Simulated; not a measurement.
# CO on a Cu(111) slab cut from the Fm-3m phase: a line through an energy map

Aim: follow the energy of CO on a Cu(111) slab cut from the Fm-3m phase (12 atoms of substrate and one adsorbate in a 2 × 2 cell) along one coordinate, tilt of the C13-O14 axis from the surface normal, with the other held at height of C13 above the plane of Cu9 = 1.78 Å.

Method: DFT PBE, scalar-relativistic, plane waves, PAW.

14 further runs of the same task are left out: 14 set aside as unsound or not needed.

### Step 1. The system as given

The structure is trigonal, space group P3m1 (No. 156). The conventional cell has a = 5.133 Å, b = 5.133 Å, c = 22.124 Å, α = 90.00°, β = 90.00°, γ = 120.00°. Around Cu (site symmetry m) lie 9 Cu at 2.54 to 2.57 Å. Around Cu (site symmetry 3m) lie 9 Cu at 2.54 to 2.57 Å. Cu (site symmetry m) has 12 Cu at 2.54 to 2.57 Å as nearest neighbours. Around Cu (site symmetry 3m) lie 12 Cu at 2.54 to 2.57 Å. Cu (site symmetry 3m) has 1 C at 1.78 Å as nearest neighbours. C (site symmetry 3m) has 1 O at 1.16 Å as nearest neighbours. Around O (site symmetry 3m) lie 1 C at 1.16 Å.

As a file:

```xyz
14
Lattice="5.1332 0.0000 0.0000 -2.5666 4.4455 0.0000 0.0000 0.0000 22.1236" Properties=species:S:1:pos:R:3 pbc="T T T"
Cu    1.2833    0.7409    4.0000
Cu    0.0000    2.9637    4.0000
Cu    3.8499    0.7409    4.0000
Cu    2.5666    2.9637    4.0000
Cu    0.0000    1.4818    6.0617
Cu   -1.2833    3.7046    6.0617
Cu    2.5666    1.4818    6.0617
Cu    1.2833    3.7046    6.0617
Cu    0.0000    0.0000    8.1236
Cu   -1.2833    2.2228    8.1236
Cu    2.5666    0.0000    8.1236
Cu    1.2833    2.2228    8.1236
C     0.0000    0.0000    9.9036
O     0.0000    0.0000   11.0636
```

This is the geometry of the first run shown, built on a cell relaxed beforehand with the same method.

### Step 2. The scan

Atoms count from 1 in the order of the input.

CO stands on one site of a rigid substrate while its tilt and height are varied at a fixed bond length.

- tilt of the C13-O14 axis from the surface normal: 7 values from 0 to 90 °
- height of C13 above the plane of Cu9: 6 values from 1.78 to 3.33 Å

Nothing else is relaxed. Points are written as (first, second).

### Step 3. Grid point (0°, 1.78 Å)

The cell repeats along c, and a dipole correction in the vacuum removes the field between the copies.

Input file input.yaml:

```yaml
crystal:
  lattice:
    - [5.1332392722, 0.0, 0.0]
    - [-2.5666196361, 4.4455156134, 0.0]
    - [0.0, 0.0, 22.1236283438]
  atoms:
    - { symbol: Cu, position: [0.3333333333, 0.1666666667, 0.1808021694] }
    - { symbol: Cu, position: [0.3333333333, 0.6666666667, 0.1808021694] }
    - { symbol: Cu, position: [0.8333333333, 0.1666666667, 0.1808021694] }
    - { symbol: Cu, position: [0.8333333333, 0.6666666667, 0.1808021694] }
    - { symbol: Cu, position: [0.1666666667, 0.3333333333, 0.2739941021] }
    - { symbol: Cu, position: [0.1666666667, 0.8333333333, 0.2739941021] }
    - { symbol: Cu, position: [0.6666666667, 0.3333333333, 0.2739941021] }
    - { symbol: Cu, position: [0.6666666667, 0.8333333333, 0.2739941021] }
    - { symbol: Cu, position: [0.0, 0.0, 0.367192407] }
    - { symbol: Cu, position: [0.0, 0.5, 0.367192407] }
    - { symbol: Cu, position: [0.5, 0.0, 0.367192407] }
    - { symbol: Cu, position: [0.5, 0.5, 0.367192407] }
    - { symbol: C, position: [0.0, 0.0, 0.4476493724] }
    - { symbol: O, position: [0.0, 0.0, 0.5000820016] }
basis:
  ecutwfc: 420
kpoints:
  mp_grid: { grid: [6, 6, 1] }
hamiltonian:
  xc: pbe
scf:
  occupations: { method: gaussian, width: 0.1 }
output:
  forces: true
  eigenvalues: true
efield:
  axis: 3
  dipole_correction: true
  ramp_width: 0.04
```

The run is started by

```sh
> dft run input.yaml --threads 4 --pin off --max-ram 12288MiB --backend cpu --events-out ev --progress --plain --runs-dir out
```

The program printed (excerpt; [...] marks lines left out):

```text
Warning: RAYON_NUM_THREADS=4 ignored (pool sized by the plan → 4); use --threads N
[...]
Pseudopotentials: kind: paw
Pseudopotential: Cu, paw, valence charge 19, recommended cutoff 420 eV (normal), Cu.paw
Pseudopotential: C, paw, valence charge 4, recommended cutoff 420 eV (normal), C.paw
Pseudopotential: O, paw, valence charge 6, recommended cutoff 420 eV (normal), O.paw
Functional definition: PBE
[...]
Crystal: 14 atoms, lattice volume = 504.859 Å³
Basis set: ecut = 420 eV, 9907 PW (Γ), exchange–correlation on 72×72×300 points (8 copies of the dense FFT grid, shifted against one another)
Bands: 143, of which v1, the nominal top of the filled ones, is band 119 counted from 1 (118 counted from 0)
Symmetry: 6 space group operations
Space group: P3m1 (ITA 156), of the structure as read, at distance tolerance 8.0e-5 Å
k-points: 7 of 36 (time reversal used)
[...]
SCF iter   1: F=—  HF=-80315.499997 eV  |F-HF|=—  |Δ(HF+E_count)|=         —  Δρ=4.87e-3  dr2=1.91e-1  ethr=1.77e-3  p=-0.096 e·Å  D=-3.44e-2 V/Å  ΔV_dip=0.76 eV  dr2_dipole=5.00e-2  V_vac-E_F(+/−)=5.49/4.73 eV  ⟨swp⟩=7.9  Hψ=4488  notcnv=0  defer=41
[...]
SCF iter  11: F=-80315.492448 eV  HF=-80315.492448 eV  |F-HF|=2.02e-7  |Δ(HF+E_count)|=   7.49e-7  Δρ=3.24e-6  dr2=4.90e-8  ethr=4.20e-11  p=-0.030 e·Å  D=-1.08e-2 V/Å  ΔV_dip=0.24 eV  dr2_dipole=2.87e-10  V_vac-E_F(+/−)=5.02/4.78 eV  ⟨swp⟩=16.0  Hψ=5096  notcnv=0
[...]
SCF converged after 11 iterations
Free energy (F): -80315.492448 eV
[...]
E sigma→0 (E₀):  -80315.475340 eV
Entropy (-TS):   -0.034216 eV (-2.444 meV/atom)
Fermi energy:    1.653876 eV
Dipole field:    D = -0.010783 V/Å  (p = -0.030085 e·Å, saw-weighted, corrected)
Work function:   Φ+ = 5.0177 eV   Φ− = 4.7791 eV
Levels:          The Fermi level and band energies are counted from a zero that moves with the ramp; work functions are not
[...]
--- Forces (eV/Å), atoms counted from 1 ---
  atom   1  Cu    -0.02986602    -0.01724316     0.00698174
  atom   2  Cu     0.00000000    -0.00000000     0.07699387
  atom   3  Cu     0.02986602    -0.01724316     0.00698174
  atom   4  Cu     0.00000000     0.03448631     0.00698174
  atom   5  Cu    -0.00000000    -0.07801777    -0.00452447
  atom   6  Cu    -0.06756537     0.03900888    -0.00452447
  atom   7  Cu     0.00000000    -0.00000000     0.07324954
  atom   8  Cu     0.06756537     0.03900888    -0.00452447
[...]
--- Band table (eV; the first three rows and the last of 7) ---
[...]
```

It took 15 s on 4 threads of Arm Neoverse V1, shared host; peak memory 1.6 GiB.

This gives work function 5.02 eV (top face), 4.78 eV (bottom face); dipole along +c -0.030 e·Å per cell.

### Step 4. Grid point (15°, 1.78 Å)

input.yaml: that of step 3 with these lines changed.

```diff
@@ -19,3 +19,3 @@
     - { symbol: C, position: [0.0, 0.0, 0.4476493724] }
-    - { symbol: O, position: [0.0, 0.0, 0.5000820016] }
+    - { symbol: O, position: [0.0337677469, -0.0337677469, 0.498295403] }
 basis:
```

The run is started by

```sh
> dft run input.yaml --threads 4 --pin off --max-ram 12288MiB --backend cpu --events-out ev --progress --plain --runs-dir out
```

The program printed (excerpt; [...] marks lines left out):

```text
[...]
SCF converged after 11 iterations
Free energy (F): -80315.430830 eV
[...]
E sigma→0 (E₀):  -80315.413328 eV
Entropy (-TS):   -0.035003 eV (-2.500 meV/atom)
Fermi energy:    1.667953 eV
Dipole field:    D = -0.009216 V/Å  (p = -0.025713 e·Å, saw-weighted, corrected)
Work function:   Φ+ = 4.9805 eV   Φ− = 4.7766 eV
Levels:          The Fermi level and band energies are counted from a zero that moves with the ramp; work functions are not
[...]
--- Forces (eV/Å), atoms counted from 1 ---
  atom   1  Cu    -0.03181697    -0.00636027     0.00775528
  atom   2  Cu     0.00367174    -0.00211988     0.07621795
  atom   3  Cu     0.03445055    -0.01989003     0.01105966
  atom   4  Cu    -0.01040033     0.03073444     0.00775528
  atom   5  Cu    -0.00907890    -0.07451057    -0.02113157
  atom   6  Cu    -0.06384456     0.03686067     0.02339528
  atom   7  Cu     0.00606665    -0.00350258     0.07265417
  atom   8  Cu     0.05998860     0.04511785    -0.02113157
[...]
--- Band table (eV; the first three rows and the last of 13) ---
[...]
```

It took 29 s on 4 threads of Arm Neoverse V1, shared host; peak memory 1.9 GiB.

From the log: work function 4.98 eV (top face), 4.78 eV (bottom face); dipole along +c -0.026 e·Å per cell.

### Step 5. The run at (30°, 1.78 Å)

input.yaml: that of step 4 with these lines changed.

```diff
@@ -19,3 +19,3 @@
     - { symbol: C, position: [0.0, 0.0, 0.4476493724] }
-    - { symbol: O, position: [0.0337677469, -0.0337677469, 0.498295403] }
+    - { symbol: O, position: [0.0652342777, -0.0652342777, 0.4930573612] }
 basis:
```

The run is started by

```sh
> dft run input.yaml --threads 4 --pin off --max-ram 12288MiB --backend cpu --events-out ev --progress --plain --runs-dir out
```

The program printed (excerpt; [...] marks lines left out):

```text
Warning: RAYON_NUM_THREADS=4 ignored (pool sized by the plan → 4); use --threads N
[...]
[... 5 set-up lines as earlier in the session ...]
[...]
Crystal: 14 atoms, lattice volume = 504.859 Å³
Basis set: ecut = 420 eV, 9907 PW (Γ), exchange–correlation on 72×72×300 points (8 copies of the dense FFT grid, shifted against one another)
Bands: 143, of which v1, the nominal top of the filled ones, is band 119 counted from 1 (118 counted from 0)
Symmetry: 2 space group operations
Space group: Cm (ITA 8), of the structure as read, at distance tolerance 8.0e-5 Å
k-points: 13 of 36 (time reversal used)
[...]
SCF converged after 12 iterations
Free energy (F): -80315.246551 eV
[...]
E sigma→0 (E₀):  -80315.227368 eV
Entropy (-TS):   -0.038367 eV (-2.741 meV/atom)
Fermi energy:    1.706209 eV
Dipole field:    D = -0.004449 V/Å  (p = -0.012414 e·Å, saw-weighted, corrected)
Work function:   Φ+ = 4.8732 eV   Φ− = 4.7748 eV
Levels:          The Fermi level and band energies are counted from a zero that moves with the ramp; work functions are not
[...]
--- Forces (eV/Å), atoms counted from 1 ---
  atom   1  Cu    -0.03282844     0.00566600     0.01037928
  atom   2  Cu     0.00777134    -0.00448679     0.07204268
  atom   3  Cu     0.03719658    -0.02147546     0.01732944
  atom   4  Cu    -0.02132113     0.02559726     0.01037928
  atom   5  Cu    -0.01994723    -0.06499680    -0.03886499
  atom   6  Cu    -0.05338407     0.03082131     0.04273006
  atom   7  Cu     0.01410553    -0.00814383     0.07204519
  atom   8  Cu     0.04631526     0.04977321    -0.03886499
[...]
--- Band table (eV; the first three rows and the last of 13) ---
[...]
```

It took 30 s on 4 threads of Arm Neoverse V1, shared host; peak memory 1.9 GiB.

From the log: work function 4.87 eV (top face), 4.77 eV (bottom face); dipole along +c -0.012 e·Å per cell.

### Step 6. Point (45°, 1.78 Å)

input.yaml: that of step 5 with these lines changed.

```diff
@@ -19,3 +19,3 @@
     - { symbol: C, position: [0.0, 0.0, 0.4476493724] }
-    - { symbol: O, position: [0.0652342777, -0.0652342777, 0.4930573612] }
+    - { symbol: O, position: [0.0922552002, -0.0922552002, 0.48472484] }
 basis:
```

The run is started by

```sh
> dft run input.yaml --threads 4 --pin off --max-ram 12288MiB --backend cpu --events-out ev --progress --plain --runs-dir out
```

The program printed (excerpt; [...] marks lines left out):

```text
Warning: RAYON_NUM_THREADS=4 ignored (pool sized by the plan → 4); use --threads N
[...]
[... 5 set-up lines as earlier in the session ...]
[...]
Crystal: 14 atoms, lattice volume = 504.859 Å³
Basis set: ecut = 420 eV, 9907 PW (Γ), exchange–correlation on 72×72×300 points (8 copies of the dense FFT grid, shifted against one another)
Bands: 143, of which v1, the nominal top of the filled ones, is band 119 counted from 1 (118 counted from 0)
[... 2 set-up lines as earlier in the session ...]
k-points: 13 of 36 (time reversal used)
[...]
SCF converged after 12 iterations
Free energy (F): -80314.945277 eV
[...]
E sigma→0 (E₀):  -80314.921839 eV
Entropy (-TS):   -0.046875 eV (-3.348 meV/atom)
Fermi energy:    1.750980 eV
Dipole field:    D = 0.003801 V/Å  (p = 0.010606 e·Å, saw-weighted, corrected)
Work function:   Φ+ = 4.7168 eV   Φ− = 4.8009 eV
Levels:          The Fermi level and band energies are counted from a zero that moves with the ramp; work functions are not
[...]
--- Forces (eV/Å), atoms counted from 1 ---
  atom   1  Cu    -0.03126719     0.01394661     0.00673026
  atom   2  Cu     0.00800109    -0.00461943     0.05719379
  atom   3  Cu     0.03503771    -0.02022903     0.01797469
  atom   4  Cu    -0.02771171     0.02010488     0.00673026
  atom   5  Cu    -0.03028240    -0.05277037    -0.05366831
  atom   6  Cu    -0.04202684     0.02426421     0.04647035
  atom   7  Cu     0.02343072    -0.01352773     0.07521698
  atom   8  Cu     0.03055928     0.05261051    -0.05366831
[...]
--- Band table (eV; the first three rows and the last of 13) ---
[...]
```

Run time: 32 s. Hardware: 4 threads of Arm Neoverse V1, shared host; peak memory 1.9 GiB.

This gives work function 4.72 eV (top face), 4.80 eV (bottom face); dipole along +c 0.011 e·Å per cell.

### Step 7. Point (60°, 1.78 Å)

input.yaml: that of step 6 with these lines changed.

```diff
@@ -19,3 +19,3 @@
     - { symbol: C, position: [0.0, 0.0, 0.4476493724] }
-    - { symbol: O, position: [0.0922552002, -0.0922552002, 0.48472484] }
+    - { symbol: O, position: [0.1129890834, -0.1129890834, 0.473865687] }
 basis:
```

The run is started by

```sh
> dft run input.yaml --threads 4 --pin off --max-ram 12288MiB --backend cpu --events-out ev --progress --plain --runs-dir out
```

The program printed (excerpt; [...] marks lines left out):

```text
[...]
SCF converged after 13 iterations
Free energy (F): -80314.548254 eV
[...]
E sigma→0 (E₀):  -80314.521604 eV
Entropy (-TS):   -0.053299 eV (-3.807 meV/atom)
Fermi energy:    1.784754 eV
Dipole field:    D = 0.013878 V/Å  (p = 0.038720 e·Å, saw-weighted, corrected)
Work function:   Φ+ = 4.5546 eV   Φ− = 4.8616 eV
Levels:          The Fermi level and band energies are counted from a zero that moves with the ramp; work functions are not
[...]
--- Forces (eV/Å), atoms counted from 1 ---
  atom   1  Cu    -0.02314484     0.00694897    -0.00404303
  atom   2  Cu    -0.00271385     0.00156684     0.02968691
  atom   3  Cu     0.02466977    -0.01424310     0.00654220
  atom   4  Cu    -0.01759040     0.01656953    -0.00404303
  atom   5  Cu    -0.03309069    -0.04109192    -0.05492199
  atom   6  Cu    -0.03706611     0.02140013     0.01947838
  atom   7  Cu     0.02826474    -0.01631865     0.08406405
  atom   8  Cu     0.01904131     0.04920334    -0.05492199
[...]
--- Band table (eV; the first three rows and the last of 13) ---
[...]
```

Run time: 32 s. Hardware: 4 threads of Arm Neoverse V1, shared host; peak memory 1.9 GiB.

Read from this run: work function 4.55 eV (top face), 4.86 eV (bottom face); dipole along +c 0.039 e·Å per cell.

### Step 8. The run at (90°, 1.78 Å)

input.yaml: that of step 7 with these lines changed.

```diff
@@ -19,3 +19,3 @@
     - { symbol: C, position: [0.0, 0.0, 0.4476493724] }
-    - { symbol: O, position: [0.1129890834, -0.1129890834, 0.473865687] }
+    - { symbol: O, position: [0.1304685554, -0.1304685554, 0.4476493724] }
 basis:
```

The run is started by

```sh
> dft run input.yaml --threads 4 --pin off --max-ram 12288MiB --backend cpu --events-out ev --progress --plain --runs-dir out
```

The program printed (excerpt; [...] marks lines left out):

```text
[...]
SCF converged after 12 iterations
Free energy (F): -80313.482674 eV
[...]
E sigma→0 (E₀):  -80313.458409 eV
Entropy (-TS):   -0.048530 eV (-3.466 meV/atom)
Fermi energy:    1.864434 eV
Dipole field:    D = 0.021499 V/Å  (p = 0.059983 e·Å, saw-weighted, corrected)
Work function:   Φ+ = 4.3625 eV   Φ− = 4.8381 eV
Levels:          The Fermi level and band energies are counted from a zero that moves with the ramp; work functions are not
[...]
--- Forces (eV/Å), atoms counted from 1 ---
  atom   1  Cu    -0.01188277    -0.05079838     0.01890933
  atom   2  Cu    -0.03100441     0.01790040     0.02970782
  atom   3  Cu     0.00955975    -0.00551933    -0.01932071
  atom   4  Cu     0.03805130     0.03568997     0.01890933
  atom   5  Cu     0.00968945    -0.02028700     0.00848261
  atom   6  Cu    -0.03987823     0.02302370    -0.10649927
  atom   7  Cu    -0.00327693     0.00189194     0.09750616
  atom   8  Cu     0.02241378     0.00175219     0.00848261
[...]
--- Band table (eV; the first three rows and the last of 13) ---
[...]
```

Run time: 31 s. Hardware: 4 threads of Arm Neoverse V1, shared host; peak memory 1.9 GiB.

Read from this run: work function 4.36 eV (top face), 4.84 eV (bottom face); dipole along +c 0.060 e·Å per cell.

### Step 9. Results

```
tilt of the C13-O14 axis from the surface normal (°)  step  energy (eV)  slope (eV per °)  work function of the top face (eV)  dipole moment (e·Å)
                                                   0     3         0.00             0.000                                5.02               −0.030
                                                  15     4         0.06             0.008                                4.98               −0.026
                                                  30     5         0.25             0.016                                4.87               −0.012
                                                  45     6         0.55             0.024                                4.72                0.011
                                                  60     7         0.94             0.029                                4.55                0.039
                                                  75     –         1.42             0.035                                4.42                0.059
                                                  90     8         2.01             0.046                                4.36                0.060
```

Energies count from the lowest point of the line. Rows without a step come from runs not printed here or follow by symmetry. Slopes come from the forces (and the stress, where the cell changes), not from differences of energies.

**Reading.** The highest point computed, at 90°, lies 2.01 eV above the lowest. This is one cut through a surface in two coordinates; it holds the lowest point sampled, which need not be a minimum. The final runs have no spin polarisation, so no magnetic state was tried and one may lie lower.
